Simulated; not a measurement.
# Al2Ru: other elements on the same sites

One table from this session's results is given with a row withheld; the runs are named, their logs left out.

Method: DFT PBEsol, scalar-relativistic, plane waves, PAW.

## The system as given

The structure is tetragonal, space group I4/mmm (No. 139). Conventional cell: a = 3.121 Å, b = 3.121 Å, c = 8.423 Å, α = 90.00°, β = 90.00°, γ = 90.00°. Al (site symmetry 4mm) has 5 Ru at 2.58 to 2.87 Å and 5 Al at 2.68 to 2.69 Å as nearest neighbours. Ru (site symmetry 4/mmm) has 10 Al at 2.58 to 2.87 Å as nearest neighbours.

Coordinates:

```cif
data_structure
_symmetry_space_group_name_H-M 'I4/mmm'
_symmetry_Int_Tables_number 139
_cell_length_a 3.1214
_cell_length_b 3.1214
_cell_length_c 8.4231
_cell_angle_alpha 90.000
_cell_angle_beta 90.000
_cell_angle_gamma 90.000
_cell_volume 82.07
loop_
_atom_site_label
_atom_site_type_symbol
_atom_site_symmetry_multiplicity
_atom_site_Wyckoff_symbol
_atom_site_fract_x
_atom_site_fract_y
_atom_site_fract_z
_atom_site_occupancy
Al1 Al 4 e 0.50000 0.50000 0.15908 1
Ru1 Ru 2 a 0.00000 0.00000 0.00000 1
```

It goes back to an entry of the Materials Project, which need not be the stable form.

This cell was relaxed beforehand with the same method: volume 13.68 Å³/atom, gap on the mesh none (metal).

The first run:

input.yaml

```yaml
crystal:
  lattice:
    - [-1.50650904, 1.50650904, 4.0653726678]
    - [1.50650904, -1.50650904, 4.0653726678]
    - [1.50650904, 1.50650904, -4.0653726678]
  atoms:
    - { symbol: Si, position: [0.6590760825, 0.6590760825, 0.0] }
    - { symbol: Si, position: [0.3409239175, 0.3409239175, 0.0] }
    - { symbol: Ru, position: [0.0, 0.0, 0.0] }
basis:
  ecutwfc: 420
kpoints:
  mp_grid: { grid: [8, 8, 8] }
hamiltonian:
  xc: pbesol
scf:
  occupations: { method: gaussian, width: 0.1 }
output:
  forces: true
  stress: true
  eigenvalues: true
```

Command:

```console
$ dft run input.yaml --threads 1 --pin off --max-ram 2560MiB --backend cpu --events-out ev --progress --plain --runs-dir out
```

Steps of the session up to this table: A first look at the start (Si2Ru); Rough relaxation on the coarse mesh (Si2Ru); The relaxation (Si2Ru).

One of the session's tables, all rows but one given; the rest of the session is left out.

It belongs to the step «The crystals compared». Lengths are those of the vectors of the cell that was run:

```
            swap  volume (Å³/atom)  a (Å)  b (Å)  c (Å)
            none             13.68  4.755  4.755  4.755
         Ru → Os             13.77  4.711  4.711  4.711
Al → Tl, Ru → Fe             21.11  6.419  6.419  6.419
         Al → Si                 ?      ?      ?      ?
```

**Question.** Estimate the row for Al → Si.

The run gave: volume (Å³/atom): 12.94; a (Å): 4.395; b (Å): 4.395; c (Å): 4.395. In the column «volume (Å³/atom)» it is the lowest.

Lengths are those of the computed cell. Rows of earlier swaps come from the sessions before.

Cost: 7 timed runs behind this (inputs of 3 atoms) took 2.1 s to 12 min of wall time each (median 56 s), on one thread of AMD EPYC 7R43 (Zen 3) or Intel Xeon Platinum 8375C (Ice Lake). Of these: PBEsol single point, 2.1 s; PBEsol cell relaxation (5 runs), 21 s to 12 min each. Each time covers all that its run computed. The hosts were shared, and the program was a development build.
